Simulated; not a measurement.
# C₄H₉Cl₂InN₂: one molecule under many settings, part 2 of 2

Gaussian basis; the settings change from run to run.

## 5. SVWN5/def2-TZVPD

This run has the search for lower states set to light.

The input, in.yaml:

```yaml
crystal:
  periodic: [false, false, false]
  atoms:
    - {symbol: C, position_ang: [1.041872, -1.426836, -0.093136]}
    - {symbol: C, position_ang: [0.164454, -0.225261, -0.001324]}
    - {symbol: N, position_ang: [-0.423764, 0.299305, -1.064876]}
    - {symbol: C, position_ang: [-0.284209, -0.233618, -2.390987]}
    - {symbol: In, position_ang: [-1.363544, 1.856570, 0.106791]}
    - {symbol: Cl, position_ang: [-3.654686, 1.676932, 0.456703]}
    - {symbol: Cl, position_ang: [-0.519124, 4.009473, -0.130574]}
    - {symbol: N, position_ang: [-0.102031, 0.416960, 1.123277]}
    - {symbol: C, position_ang: [0.417482, 0.052043, 2.412818]}
    - {symbol: H, position_ang: [0.490718, -2.256261, -0.542041]}
    - {symbol: H, position_ang: [1.892675, -1.214556, -0.745114]}
    - {symbol: H, position_ang: [1.414263, -1.736256, 0.880567]}
    - {symbol: H, position_ang: [0.759764, -0.250891, -2.726345]}
    - {symbol: H, position_ang: [-0.838522, 0.394151, -3.087670]}
    - {symbol: H, position_ang: [-0.685380, -1.250875, -2.477114]}
    - {symbol: H, position_ang: [0.099656, -0.949644, 2.724240]}
    - {symbol: H, position_ang: [1.511932, 0.095297, 2.451142]}
    - {symbol: H, position_ang: [0.040942, 0.754765, 3.155444]}
basis:
  gaussian: {orbitals: def2-TZVPD}
hamiltonian: {xc: {name: SVWN5}}
scf: {lower_state_search: light}
output: {forces: true}
```

Started as:

```bash
$ dft run in.yaml --threads 4 --pin off --events-out ev --progress --plain --max-ram 46080MiB --backend cuda --devices 0, --max-vram 37GiB
```

The program printed, shortened:

```text
Functional definition: SVWN5
  name "SVWN5"
  cite "Dirac, Proc. Camb. Phil. Soc. 26, 376 (1930) doi:10.1017/S0305004100016108"
  cite "Slater, Phys. Rev. 81, 385 (1951) doi:10.1103/PhysRev.81.385"
  cite "Vosko, Wilk & Nusair, Can. J. Phys. 58, 1200 (1980) doi:10.1139/p80-159"
[...]
2504 factors; their error is unknown
[...]
mean field -37348.66123491 eV, -1372.5379845512 hartree, gradient 5.4e-5 eV, S^2 0.000000; 0 other end points of the search recorded, 0 dependent functions left out
[...]
reference -37348.66131903 eV, -1372.5379876424 hartree; 51, 51 occupied and 400, 400 virtual orbitals, 2504 factors
Total energy: -37348.66131903 eV, -1372.5379876424 hartree
Atom 0 at     1.041872    -1.426836    -0.093136 Å, force    -0.424193     0.578730     0.019240 eV/Å
Atom 1 at     0.164454    -0.225261    -0.001324 Å, force     0.075888    -0.106634    -0.009733 eV/Å
[...]
Atom 8 at     0.417482     0.052043     2.412818 Å, force    -0.237709     0.163768    -0.604814 eV/Å
Atom 9 at     0.490718    -2.256261    -0.542041 Å, force    -0.163628    -0.246592    -0.160463 eV/Å
Atom 10 at     1.892675    -1.214556    -0.745114 Å, force     0.247198     0.054688    -0.216491 eV/Å
Atom 11 at     1.414263    -1.736256     0.880567 Å, force     0.106780    -0.071264     0.352559 eV/Å
Atom 12 at     0.759764    -0.250891    -2.726345 Å, force     0.321404    -0.006718    -0.080093 eV/Å
Atom 13 at    -0.838522     0.394151    -3.087670 Å, force    -0.159227     0.175235    -0.215997 eV/Å
Atom 14 at    -0.685380    -1.250875    -2.477114 Å, force    -0.115468    -0.308408    -0.007314 eV/Å
Atom 15 at     0.099656    -0.949644     2.724240 Å, force    -0.097561    -0.299695     0.078475 eV/Å
Atom 16 at     1.511932     0.095297     2.451142 Å, force     0.324342     0.012883    -0.002879 eV/Å
Atom 17 at     0.040942     0.754765     3.155444 Å, force    -0.102837     0.198474     0.229893 eV/Å
Dipole moment:     0.807144    -1.099506    -0.065492 e Å
```

Wall time 3.9 s (1 × H100 (card shared with other runs) with 4 threads of AMD EPYC 7R13, shared host); peak host memory 0.93 GiB.

Largest force 0.718 eV/Å, dipole 6.56 D.

## 6. PBE-QIDH/def2-SVP

This run has multiplicity 3, high accuracy.

in.yaml: that of step 5 with these lines changed.

```diff
@@ -22,5 +22,5 @@
 basis:
-  gaussian: {orbitals: def2-TZVPD}
-hamiltonian: {xc: {name: SVWN5}}
-scf: {lower_state_search: light}
-output: {forces: true}
+  gaussian: {orbitals: def2-SVP}
+magnetization: {spin_polarized: true, initial_magnetization: 2}
+hamiltonian: {xc: {name: PBE-QIDH}}
+accuracy: high
```

Started as:

```bash
$ dft run in.yaml --threads 4 --pin off --events-out ev --progress --plain --max-ram 46080MiB --backend cpu
```

The program printed, shortened:

```text
Functional definition: PBE-QIDH
  name "PBE-QIDH"
  cite "Brémond, Sancho-García, Pérez-Jiménez & Adamo, J. Chem. Phys. 141, 031101 (2014) doi:10.1063/1.4890314"
  cite "Perdew, Burke & Ernzerhof, Phys. Rev. Lett. 77, 3865 (1996) doi:10.1103/PhysRevLett.77.3865"
[...]
4691 factors; integrals over basis functions are off by at most 5.4e-8 eV
[...]
mean field -37435.20467656 eV, -1375.7183973704 hartree, gradient 1.8e-8 eV, S^2 2.026782; 0 other end points of the search recorded, 0 dependent functions left out
20 core orbitals not correlated: weight in the atoms' cores, before any rotation towards them, 1.000 or more for the frozen orbitals, at most 0.000 for the correlated occupied ones
reference -37435.20467832 eV, -1375.7183974353 hartree; 32, 30 occupied and 139, 141 virtual orbitals, 4691 factors
second order -37.21818738 eV of doubles, -0.00000000 eV of singles
Total energy: -37447.61074078 eV, -1376.1743118216 hartree
```

Run time: 46 s. Hardware: 4 threads of AMD EPYC 7R13, shared host; peak memory 2.1 GiB.

⟨S²⟩ 2.027.

## 7. r2SCAN0/STO-3G

This run has atoms shaken by 0.03 Å.

The input, in.yaml:

```yaml
crystal:
  periodic: [false, false, false]
  atoms:
    - {symbol: C, position_ang: [1.052199, -1.434486, -0.095360]}
    - {symbol: C, position_ang: [0.172826, -0.216412, -0.007595]}
    - {symbol: N, position_ang: [-0.414700, 0.324015, -1.074747]}
    - {symbol: C, position_ang: [-0.246208, -0.245597, -2.382747]}
    - {symbol: In, position_ang: [-1.387214, 1.855843, 0.116678]}
    - {symbol: Cl, position_ang: [-3.621224, 1.667374, 0.464575]}
    - {symbol: Cl, position_ang: [-0.502669, 3.991455, -0.169073]}
    - {symbol: N, position_ang: [-0.130202, 0.451342, 1.139033]}
    - {symbol: C, position_ang: [0.433680, -0.001135, 2.391092]}
    - {symbol: H, position_ang: [0.496353, -2.220904, -0.556953]}
    - {symbol: H, position_ang: [1.885634, -1.233926, -0.733671]}
    - {symbol: H, position_ang: [1.396968, -1.713444, 0.930473]}
    - {symbol: H, position_ang: [0.737629, -0.206325, -2.735202]}
    - {symbol: H, position_ang: [-0.788933, 0.420673, -3.131000]}
    - {symbol: H, position_ang: [-0.703828, -1.291649, -2.483816]}
    - {symbol: H, position_ang: [0.146868, -0.940949, 2.722902]}
    - {symbol: H, position_ang: [1.516996, 0.053114, 2.422687]}
    - {symbol: H, position_ang: [0.023154, 0.732650, 3.176740]}
basis:
  gaussian: {orbitals: STO-3G}
hamiltonian: {xc: {name: r2SCAN0}}
output: {forces: true}
```

The command is unchanged.

The program printed, shortened:

```text
Functional definition: r2SCAN0
  name "r2SCAN0"
  cite "Bursch, Neugebauer, Ehlert & Grimme, J. Chem. Phys. 156, 134105 (2022) doi:10.1063/5.0086040"
  cite "Furness, Kaplan, Ning, Perdew & Sun, J. Phys. Chem. Lett. 11, 8208 (2020) doi:10.1021/acs.jpclett.0c02405"
  cite "Furness, Kaplan, Ning, Perdew & Sun, J. Phys. Chem. Lett. 11, 9248 (2020) doi:10.1021/acs.jpclett.0c03077"
  parent r2scan
[...]
1121 factors; integrals over basis functions are off by at most 4.4e-5 eV
[...]
mean field -186661.02791116 eV, -6859.6662523461 hartree, gradient 2.4e-5 eV, S^2 0.000000; 0 other end points of the search recorded, 0 dependent functions left out
[...]
reference -186661.02791770 eV, -6859.6662525865 hartree; 65, 65 occupied and 19, 19 virtual orbitals, 1121 factors
Total energy: -186661.02791770 eV, -6859.6662525865 hartree
[...]
Atom 8 at     0.433680    -0.001135     2.391092 Å, force    -0.354861     4.425089     2.124467 eV/Å
Atom 9 at     0.496353    -2.220904    -0.556953 Å, force    -0.602485    -1.102679    -0.244277 eV/Å
Atom 10 at     1.885634    -1.233926    -0.733671 Å, force     1.069535     0.267054    -0.525298 eV/Å
Atom 11 at     1.396968    -1.713444     0.930473 Å, force    -0.238144    -0.022205    -1.211337 eV/Å
Atom 12 at     0.737629    -0.206325    -2.735202 Å, force     2.700537    -0.551174    -0.480459 eV/Å
Atom 13 at    -0.788933     0.420673    -3.131000 Å, force     0.353084    -1.012419     1.117192 eV/Å
Atom 14 at    -0.703828    -1.291649    -2.483816 Å, force     0.956297     1.415593     0.149286 eV/Å
Atom 15 at     0.146868    -0.940949     2.722902 Å, force    -1.013816    -2.965271     0.507943 eV/Å
Atom 16 at     1.516996     0.053114     2.422687 Å, force     0.661707     0.116148    -0.038691 eV/Å
Atom 17 at     0.023154     0.732650     3.176740 Å, force     1.006672    -1.281675    -1.106769 eV/Å
Dipole moment:     0.753611    -1.122778    -0.074541 e Å
```

It took 4.3 s on 4 threads of AMD EPYC 7R13, shared host; peak memory 0.34 GiB.

Largest force 4.921 eV/Å, dipole 6.50 D.

## 8. CAM-B3LYP/def2-TZVPP

Set apart from the defaults: charge +1, multiplicity 2.

The input, in.yaml:

```yaml
crystal:
  periodic: [false, false, false]
  atoms:
    - {symbol: C, position_ang: [1.041872, -1.426836, -0.093136]}
    - {symbol: C, position_ang: [0.164454, -0.225261, -0.001324]}
    - {symbol: N, position_ang: [-0.423764, 0.299305, -1.064876]}
    - {symbol: C, position_ang: [-0.284209, -0.233618, -2.390987]}
    - {symbol: In, position_ang: [-1.363544, 1.856570, 0.106791]}
    - {symbol: Cl, position_ang: [-3.654686, 1.676932, 0.456703]}
    - {symbol: Cl, position_ang: [-0.519124, 4.009473, -0.130574]}
    - {symbol: N, position_ang: [-0.102031, 0.416960, 1.123277]}
    - {symbol: C, position_ang: [0.417482, 0.052043, 2.412818]}
    - {symbol: H, position_ang: [0.490718, -2.256261, -0.542041]}
    - {symbol: H, position_ang: [1.892675, -1.214556, -0.745114]}
    - {symbol: H, position_ang: [1.414263, -1.736256, 0.880567]}
    - {symbol: H, position_ang: [0.759764, -0.250891, -2.726345]}
    - {symbol: H, position_ang: [-0.838522, 0.394151, -3.087670]}
    - {symbol: H, position_ang: [-0.685380, -1.250875, -2.477114]}
    - {symbol: H, position_ang: [0.099656, -0.949644, 2.724240]}
    - {symbol: H, position_ang: [1.511932, 0.095297, 2.451142]}
    - {symbol: H, position_ang: [0.040942, 0.754765, 3.155444]}
basis:
  gaussian: {orbitals: def2-TZVPP}
total_charge: 1
magnetization: {spin_polarized: true, initial_magnetization: 1}
hamiltonian: {xc: {name: CAM-B3LYP}}
```

Started as:

```bash
$ dft run in.yaml --threads 4 --pin off --events-out ev --progress --plain --max-ram 46080MiB --backend cuda --devices 0, --max-vram 37GiB
```

The program printed, shortened:

```text
Functional definition: CAM-B3LYP
  name "CAM-B3LYP"
  cite "Yanai, Tew & Handy, Chem. Phys. Lett. 393, 51 (2004) doi:10.1016/j.cplett.2004.06.011"
  cite "Iikura, Tsuneda, Yanai & Hirao, J. Chem. Phys. 115, 3540 (2001) doi:10.1063/1.1383587"
  cite "Becke, Phys. Rev. A 38, 3098 (1988) doi:10.1103/PhysRevA.38.3098"
  cite "Lee, Yang & Parr, Phys. Rev. B 37, 785 (1988) doi:10.1103/PhysRevB.37.785"
  cite "Vosko, Wilk & Nusair, Can. J. Phys. 58, 1200 (1980) doi:10.1139/p80-159"
[...]
  # Exact exchange under (alpha + beta erf(omega r))/r, Becke's under what is left of 1/r.
[...]
2652 factors; their error is unknown
629 factors; integrals over basis functions are off by at most 1.3e-5 eV
[...]
mean field -37489.33993843 eV, -1377.7078315498 hartree, gradient 5.0e-5 eV, S^2 0.792853; 0 other end points of the search recorded, 0 dependent functions left out
reference -37489.34011952 eV, -1377.7078382048 hartree; 51, 50 occupied and 395, 396 virtual orbitals, 2652 factors
Total energy: -37489.34011952 eV, -1377.7078382048 hartree
```

Wall time 7 s (1 × H100 (card shared with other runs) with 4 threads of AMD EPYC 7R13, shared host); peak host memory 1.1 GiB.

⟨S²⟩ 0.793.

## 9. All runs side by side

| level | charge | multiplicity | geometry | functions | energy (eV) | time |
| --- | --- | --- | --- | --- | --- | --- |
| r2SCAN50/def2-TZVP | 1 | 2 | relaxed | 364 | -37485.772 | 6.5 s |
| LC-wPBE/ANO-RCC-VTZP | 0 | 1 | scaled | 442 | -192407.210 | 11 s |
| wB97X-V/def2-SVPD | 0 | 1 | shaken | 278 | -37478.495 | 5.5 s |
| SVWN5/def2-TZVPD | 0 | 1 | relaxed | 451 | -37348.661 | 3.9 s |
| PBE-QIDH/def2-SVP | 0 | 3 | relaxed | 191 | -37447.611 | 46 s |
| r2SCAN0/STO-3G | 0 | 1 | shaken | 84 | -186661.028 | 4.3 s |
| CAM-B3LYP/def2-TZVPP | 1 | 2 | relaxed | 446 | -37489.340 | 7 s |

## 10. What came out

The summary covers parts 1 to 2.

```
quantity                    value
    runs                        7
quickest  SVWN5/def2-TZVPD, 3.9 s
 slowest  PBE-QIDH/def2-SVP, 46 s
```

The runs differ in state or geometry as well as level, so their energies can't be set against each other. Run time spans a factor of 12, from SVWN5/def2-TZVPD to PBE-QIDH/def2-SVP. The jobs differ in tasks and options as well as level. At the PBE0-D4/def2-TZVP geometry and in the same state, the sound runs without point charges leave forces up to 0.72 eV/Å (SVWN5/def2-TZVPD), against 5.5 eV/Å where the atoms were moved.
